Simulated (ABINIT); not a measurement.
# SnSe2 (P-3m1) in ABINIT: further runs, part 2 of 2

ABINIT 10.8.3 (patched build).

## 4. Relaxation of cell and atoms, PBE, target pressure 20 GPa, at which the enthalpy is minimised

Input file run.abi:

```
# Pseudopotentials
pp_dirpath "./"
pseudos "Sn.GGA_PBE-JTH.xml, Se.GGA_PBE-JTH.xml"

# Structure
acell 3*1.0
rprim
     7.2017462609     0.0000000000     0.0000000000
    -3.6008731305     6.2368952135     0.0000000000
     0.0000000000     0.0000000000    11.5953595007
ntypat 2
znucl 50 34
natom 3
typat 1 2 2
xred
     0.0000000000     0.0000000000     0.0000000000
     0.6666666667     0.3333333333     0.7510000000
     0.3333333333     0.6666666667     0.2490000000
chkprim 0
chksymtnons 0
tolsym 1.0e-6

# Plane-wave basis
ecut 598.650497 eV
pawecutdg 44.0
pawxcdev 0
pawovlp -1

# k points
kptopt 1
ngkpt 6 6 4
nshiftk 1
shiftk 0.0 0.0 0.0

# Exchange and correlation
ixc 11

# Bands and occupations
nband 17
occopt 3
tsmear 0.00183747

# SCF cycle
nstep 100
tolvrs 1.0e-9

# Output
iomode 3
prtwf 0
prtden 0
prteig 0
prtebands 0
enunit 1

# Relaxation
ionmov 2
ntime 60
tolmxf 0.0005
optcell 2
dilatmx 1.08
ecutsm 0.5
strtarget 3*-6.797862e-04 3*0.0
```

Potentials or basis: JTH PAW PBE v2.0.

Command:

```console
$ abinit run.abi > log 2>&1
```

run.abo:

```text
.Version 10.8.3 of ABINIT
 Symmetries : space group P-3 m 1 (#164); Bravais hP (primitive hexag.)
================================================================================
 Values of the parameters that define the memory need of the present run
     intxc =       0    ionmov =       2      iscf =      17    lmnmax =      18
     lnmax =       6     mgfft =      54  mpssoang =       3    mqgrid =    3740
     natom =       3  nloc_mem =       2    nspden =       1   nspinor =       1
    nsppol =       1      nsym =      12    n1xccc =       1    ntypat =       2
    occopt =       3   xclevel =       2
       mpw =        3254          nfft =       69984          nkpt =          24
 PAW method is used; the additional fine FFT grid is defined by:
   mgfftf=        80    nfftf =    184320
================================================================================
================================================================================

--------------------------------------------------------------------------------
------------- Echo of variables that govern the present computation ------------
--------------------------------------------------------------------------------
 -outvars: echo values of preprocessed input variables --------
            acell      1.0000000000E+00  1.0000000000E+00  1.0000000000E+00 Bohr
              amu      1.18710000E+02  7.89600000E+01
          chkprim           0
      chksymtnons           0
          dilatmx      1.08000000E+00
             ecut      2.20000000E+01 Hartree
           ecutsm      5.00000000E-01 Hartree
           enunit           1
           ionmov           2
              ixc          11
         kptrlatt        6    0    0      0    6    0      0    0    4
          kptrlen      4.32104776E+01
            natom           3
            nband          17
            ngfft          36      36      54
          ngfftdg          48      48      80
             nkpt          24
            nstep         100
             nsym          12
            ntime          60
           ntypat           2
           occopt           3
          optcell           2
        pawecutdg      4.40000000E+01 Hartree
          pawovlp     -1.0000000000E+00
         pawxcdev           0
           prtden           0
        prtebands           0
           prteig           0
            prtwf           0
            rprim      7.2017462609E+00  0.0000000000E+00  0.0000000000E+00
                      -3.6008731305E+00  6.2368952135E+00  0.0000000000E+00
                       0.0000000000E+00  0.0000000000E+00  1.1595359501E+01
          spgroup         164
        strtarget     -6.79786200E-04 -6.79786200E-04 -6.79786200E-04
                       0.00000000E+00  0.00000000E+00  0.00000000E+00
           tolmxf      5.00000000E-04
           tolsym      1.00000000E-06
           tolvrs      1.00000000E-09
           tsmear      1.83747000E-03 Hartree
            typat      1  2  2
           useylm           1
           xangst      0.0000000000E+00  0.0000000000E+00  0.0000000000E+00
                       1.9054999987E+00  1.1001409372E+00  4.6081359969E+00
                      -1.7639782332E-11  2.2002818744E+00  1.5278639990E+00
            xcart      0.0000000000E+00  0.0000000000E+00  0.0000000000E+00
                       3.6008731304E+00  2.0789650712E+00  8.7081149850E+00
                      -3.3334357529E-11  4.1579301423E+00  2.8872445157E+00
             xred      0.0000000000E+00  0.0000000000E+00  0.0000000000E+00
                       6.6666666667E-01  3.3333333333E-01  7.5100000000E-01
                       3.3333333333E-01  6.6666666667E-01  2.4900000000E-01
            znucl       50.00000   34.00000

================================================================================

 chkinp: Checking input parameters for consistency.

[... 1227 lines left out ...]
 At Broyd/MD step  11, gradients are converged :
  max grad (force/stress) = 2.6094E-04 < tolmxf= 5.0000E-04 ha/bohr (free atoms)

================================================================================

 ----iterations are completed or convergence reached----

 Mean square residual over all n,k,spin=   11.457E-11; max=  22.901E-09
 reduced coordinates (array xred) for    3 atoms
      -0.000000000000     -0.000000000000     -0.000000000000
       0.666666666667      0.333333333333      0.699511931551
       0.333333333333      0.666666666667      0.300488068449
 rms dE/dt=  1.1955E-03; max dE/dt=  2.5361E-03; dE/dt below (all hartree)
    1       0.000000000000     -0.000000000000      0.000000000000
    2       0.000000000000      0.000000000000     -0.002536063974
    3       0.000000000000      0.000000000000      0.002536063974

 cartesian coordinates (angstrom) at end:
    1      0.00000000000000    -0.00000000000000    -0.00000000000000
    2      1.83126442310662     1.05728100763458     3.67744845415902
    3     -0.00000000001695     2.11456201526916     1.57971484541098

 cartesian forces (hartree/bohr) at end:
    1     -0.00000000000000     0.00000000000000    -0.00000000000000
    2      0.00000000000000    -0.00000000000000     0.00025527593177
    3      0.00000000000000    -0.00000000000000    -0.00025527593177
 frms,max,avg= 1.2033823E-04 2.5527593E-04   0.000E+00  0.000E+00  0.000E+00 h/b

 cartesian forces (eV/Angstrom) at end:
    1     -0.00000000000000     0.00000000000000    -0.00000000000000
    2      0.00000000000000    -0.00000000000000     0.01312681619756
    3      0.00000000000000    -0.00000000000000    -0.01312681619756
 frms,max,avg= 6.1880405E-03 1.3126816E-02   0.000E+00  0.000E+00  0.000E+00 e/A
 length scales=  6.921176447612  6.921176447595  9.934598835361 bohr
              =  3.662528846230  3.662528846221  5.257163299570 angstroms
 Fermi (or HOMO) energy (eV) =   4.88939   Average Vxc (eV)= -10.97988
 Eigenvalues (   eV  ) for nkpt=  24  k points:
 kpt#   1, nband= 17, wtk=  0.00694, kpt=  0.0000  0.0000  0.0000 (reduced coord)
 -17.21948  -17.21948  -17.17729  -17.15067  -17.15067  -11.12595   -8.14227   -3.53885
   3.15132    3.15132    3.55075    3.55075    4.59894    5.68301    7.62969    9.37109
   9.37109
 prteigrs : prtvol=0 or 1, do not print more k-points.

--- !EnergyTerms
iteration_state     : {dtset: 1, itime: 11, icycle: 1, }
comment             : Components of total free energy in Hartree
kinetic             :  1.88758789951171E+01
hartree             :  2.94617792222920E+01
xc                  : -1.96484768940829E+01
Ewald energy        : -6.61347797221048E+01
psp_core            :  5.55853851283100E+00
local_psp           : -7.95022238369005E+01
PAW spherical_terms :  2.25157329066262E+01
internal            : -8.88735508162219E+01
'-kT*entropy'       : -1.75886417306052E-04
total_energy        : -8.88737267026392E+01
total_energy_eV     : -2.41837730442527E+03
...

--- !EnergyTermsDC
iteration_state     : {dtset: 1, itime: 11, icycle: 1, }
comment             : '"Double-counting" decomposition of free energy'
band_energy         : -7.25884653772703E+00
Ewald energy        : -6.61347797221048E+01
psp_core            :  5.55853851283100E+00
xc_dc               : -3.71834821223859E+01
PAW spherical_terms :  1.61450213605944E+01
internal            : -8.88735485087924E+01
'-kT*entropy'       : -1.75886417306052E-04
total_energy_dc     : -8.88737243952097E+01
total_energy_dc_eV  : -2.41837724163691E+03
...

--- !EnergyTermsWithPAWCore
iteration_state     : {dtset: 1, itime: 11, icycle: 1, }
comment             : 'Components of total free energy, including PAW core contributions'
Total energy        : -1.10375258174721E+04
Total energy DC     : -1.10375258151646E+04
Total energy (eV)   : -3.00346378219220E+05
Total energy DC (eV): -3.00346378156431E+05
...

 rms coord change=  2.4272E-02   atom, delta coord (reduced):
     1       -0.000000000000     -0.000000000000     -0.000000000000
     2        0.000000000000      0.000000000000     -0.051488068449
     3        0.000000000000      0.000000000000      0.051488068449

 Cartesian components of stress tensor (hartree/bohr^3)
  sigma(1 1)= -6.77620600E-04  sigma(3 2)=  0.00000000E+00
  sigma(2 2)= -6.77620599E-04  sigma(3 1)=  0.00000000E+00
  sigma(3 3)= -6.77176833E-04  sigma(2 1)=  1.02698172E-13

-Cartesian components of stress tensor (GPa)         [Pressure=  1.9932E+01 GPa]
- sigma(1 1)= -1.99362863E+01  sigma(3 2)=  0.00000000E+00
- sigma(2 2)= -1.99362863E+01  sigma(3 1)=  0.00000000E+00
- sigma(3 3)= -1.99232303E+01  sigma(2 1)=  3.02148455E-09

== END DATASET(S) ==============================================================
================================================================================

 -outvars: echo values of variables after computation  --------
            acell      6.9211764476E+00  6.9211764476E+00  9.9345988354E+00 Bohr
           etotal     -8.8873724395E+01
            fcart     -1.0131365655E-31  5.8493466881E-32 -0.0000000000E+00
                       5.0656828275E-32 -2.9246733440E-32  2.5527593177E-04
                       5.0656828275E-32 -2.9246733440E-32 -2.5527593177E-04
            rprim      1.0000000000E+00  0.0000000000E+00  0.0000000000E+00
                      -5.0000000001E-01  8.6602540378E-01  0.0000000000E+00
                       0.0000000000E+00  0.0000000000E+00  1.0000000000E+00
           strten     -6.7762059962E-04 -6.7762059942E-04 -6.7717683254E-04
                       0.0000000000E+00  0.0000000000E+00  1.0269817237E-13
           xangst      2.7755609621E-28 -8.6650396203E-28 -3.3654742012E-19
                       1.8312644231E+00  1.0572810076E+00  3.6774484542E+00
                      -1.6952947397E-11  2.1145620153E+00  1.5797148454E+00
             xred     -6.0810497032E-29 -2.7318626924E-28 -6.4016923376E-20
                       6.6666666667E-01  3.3333333333E-01  6.9951193155E-01
                       3.3333333333E-01  6.6666666667E-01  3.0048806845E-01
 Calculation completed.
```

What came out:

* Free energy: -2418.3772 eV
* Relaxed volume: 20.36 Å³/atom
* Relaxed cell: a = 3.663 Å, b = 3.663 Å, c = 5.257 Å, α = 90.00°, β = 90.00°, γ = 120.00°
* Space group after relaxing (to 0.05 Å): P-3m1 (No. 164)
* Energy change on relaxing (the enthalpy is what falls): +271.2 meV/atom
* Ionic steps: 11
* Pressure after relaxing: 19.9 GPa
* Largest force after relaxing: 0.013 eV/Å
* Band gap on the k mesh: none (metal or under the smearing width)
* Valence electrons inside the program's atomic spheres: Sn 12.02; Se 4.01

Forces in eV/Å, atoms in the order of the input:
```
Sn   0.000  0.000  0.000
Se   0.000  0.000  0.013
Se   0.000  0.000 -0.013
```

Step by step:
```tsv
step	energy change (eV)	largest force (eV/Å)	pressure (GPa)	volume (Å³)
1	0.0000	0.7814	5.56	77.18
2	0.1374	1.1597	9.20	73.82
3	0.9727	2.3443	24.87	63.95
4	0.8713	1.9812	23.24	64.01
5	0.9299	0.2834	21.34	60.98
6	0.9084	0.0250	20.23	60.99
7	0.8563	0.2246	19.05	61.22
8	0.8124	0.3473	18.48	61.31
9	0.7982	0.2677	18.82	61.27
10	0.8023	0.0916	19.52	61.17
11	0.8137	0.0131	19.93	61.07
```

Final structure:
```yaml
crystal:
  lattice:
    - [3.66253, 0.00000, 0.00000]
    - [-1.83126, 3.17184, 0.00000]
    - [0.00000, 0.00000, 5.25716]
  atoms:
    - { symbol: Sn, position: [0.00000, 0.00000, 0.00000] }
    - { symbol: Se, position: [0.66667, 0.33333, 0.69951] }
    - { symbol: Se, position: [0.33333, 0.66667, 0.30049] }
```

Levels at points of the mesh, in eV from the Fermi level:
```
           k point  band 10  band 11  band 12  band 13  band 14  band 15  band 16  band 17
(0.00, 0.00, 0.00)    -1.74    -1.34    -1.34    -0.29     0.79     2.74     4.48     4.48
(0.50, 0.00, 0.00)    -5.14    -4.14    -3.76    -0.61     1.50     2.99     3.31     3.74
(0.00, 0.00, 0.50)    -1.99    -1.99    -0.74    -0.74     2.47     3.18     3.32     3.32
(0.50, 0.00, 0.50)    -3.07    -2.67    -2.64    -2.27     0.90     3.01     4.12     5.39
```

Caveat: the volume moved by over 15 %; this functional lacks dispersion, which binds the layers, so the pressure and a relaxed spacing across them are unreliable.

## 5. Relaxation of cell and atoms, PBE, target pressure 30 GPa, at which the enthalpy is minimised

run.abi, as its differences from that of step 4:

```diff
@@ -61,2 +61,2 @@
 ecutsm 0.5
-strtarget 3*-6.797862e-04 3*0.0
+strtarget 3*-1.019679e-03 3*0.0
```

Command:

```console
$ abinit run.abi > log 2>&1
```

It converged, with:

| Quantity | Value |
| --- | --- |
| Free energy | -2417.7703 eV |
| Relaxed volume | 19.05 Å³/atom |
| Relaxed cell | a = 3.576 Å, b = 3.576 Å, c = 5.161 Å, α = 90.00°, β = 90.00°, γ = 120.00° |
| Space group after relaxing (to 0.05 Å) | P-3m1 (No. 164) |
| Energy change on relaxing (the enthalpy is what falls) | +473.5 meV/atom |
| Ionic steps | 11 |
| Pressure after relaxing | 29.9 GPa |
| Largest force after relaxing | 0.008 eV/Å |
| Band gap on the k mesh | none (metal or under the smearing width) |

Forces in eV/Å, atoms in the order of the input:
```
Sn   0.000  0.000  0.000
Se   0.000  0.000  0.008
Se   0.000  0.000 -0.008
```

The path:
| step | energy change (eV) | largest force (eV/Å) | pressure (GPa) | volume (Å³) |
| --- | --- | --- | --- | --- |
| 1 | 0.0000 | 0.7814 | 5.56 | 77.18 |
| 2 | 0.2903 | 1.5286 | 12.47 | 71.55 |
| 3 | 1.8012 | 3.4841 | 37.70 | 59.62 |
| 4 | 1.5304 | 2.8279 | 33.85 | 60.06 |
| 5 | 1.4683 | 0.5556 | 30.30 | 57.50 |
| 6 | 1.5899 | 0.0029 | 30.83 | 56.64 |
| 7 | 1.5543 | 0.1212 | 30.18 | 56.75 |
| 8 | 1.4388 | 0.2869 | 28.81 | 57.15 |
| 9 | 1.4128 | 0.2155 | 28.99 | 57.22 |
| 10 | 1.4134 | 0.0609 | 29.66 | 57.18 |
| 11 | 1.4206 | 0.0081 | 29.95 | 57.14 |

Final structure:
```yaml
crystal:
  lattice:
    - [3.57554, 0.00000, 0.00000]
    - [-1.78777, 3.09651, 0.00000]
    - [0.00000, 0.00000, 5.16111]
  atoms:
    - { symbol: Sn, position: [0.00000, 0.00000, 0.00000] }
    - { symbol: Se, position: [0.66667, 0.33333, 0.69368] }
    - { symbol: Se, position: [0.33333, 0.66667, 0.30632] }
```

Levels at points of the mesh, in eV from the Fermi level:
```tsv
k point	band 11	band 12	band 13	band 14	band 15	band 16
(0.00, 0.00, 0.00)	-1.38	-1.38	-0.32	1.15	2.83	4.65
(0.50, 0.00, 0.00)	-4.48	-4.29	-0.60	1.66	2.96	2.97
(0.00, 0.00, 0.50)	-2.18	-0.72	-0.72	2.60	3.33	3.33
(0.50, 0.00, 0.50)	-3.05	-2.83	-2.47	1.00	2.70	3.99
```

Caveat: the volume moved by over 15 %; this functional lacks dispersion, which binds the layers, so the pressure and a relaxed spacing across them are unreliable; the atomic spheres overlap.

## 6. The runs side by side

| cell | gap on the mesh (eV) | pressure (GPa) | largest force (eV/Å) |
| --- | --- | --- | --- |
| relaxed to 5 GPa | 0.36 | 5.0 | 0.01 |
| relaxed to 10 GPa | none | 10.0 | - |
| relaxed to 20 GPa | none | 19.9 | 0.01 |
| relaxed to 30 GPa | none | 29.9 | 0.01 |

Alike in all rows: task relaxation of cell and atoms; level PBE; potentials or basis JTH PAW PBE v2.0; no spin polarisation; k mesh 6 × 6 × 4; cutoff (eV) 599; smearing fermi-dirac 0.05 eV.

Caveats: this functional lacks dispersion, which binds the layers, so the pressure and a relaxed spacing across them are unreliable; the volume moved by over 15 % (some runs); spin-orbit coupling is left out, which moves the levels of the heavy elements (some runs); the atomic spheres overlap (some runs).

Absolute energies hang on the potentials; compare differences alone.
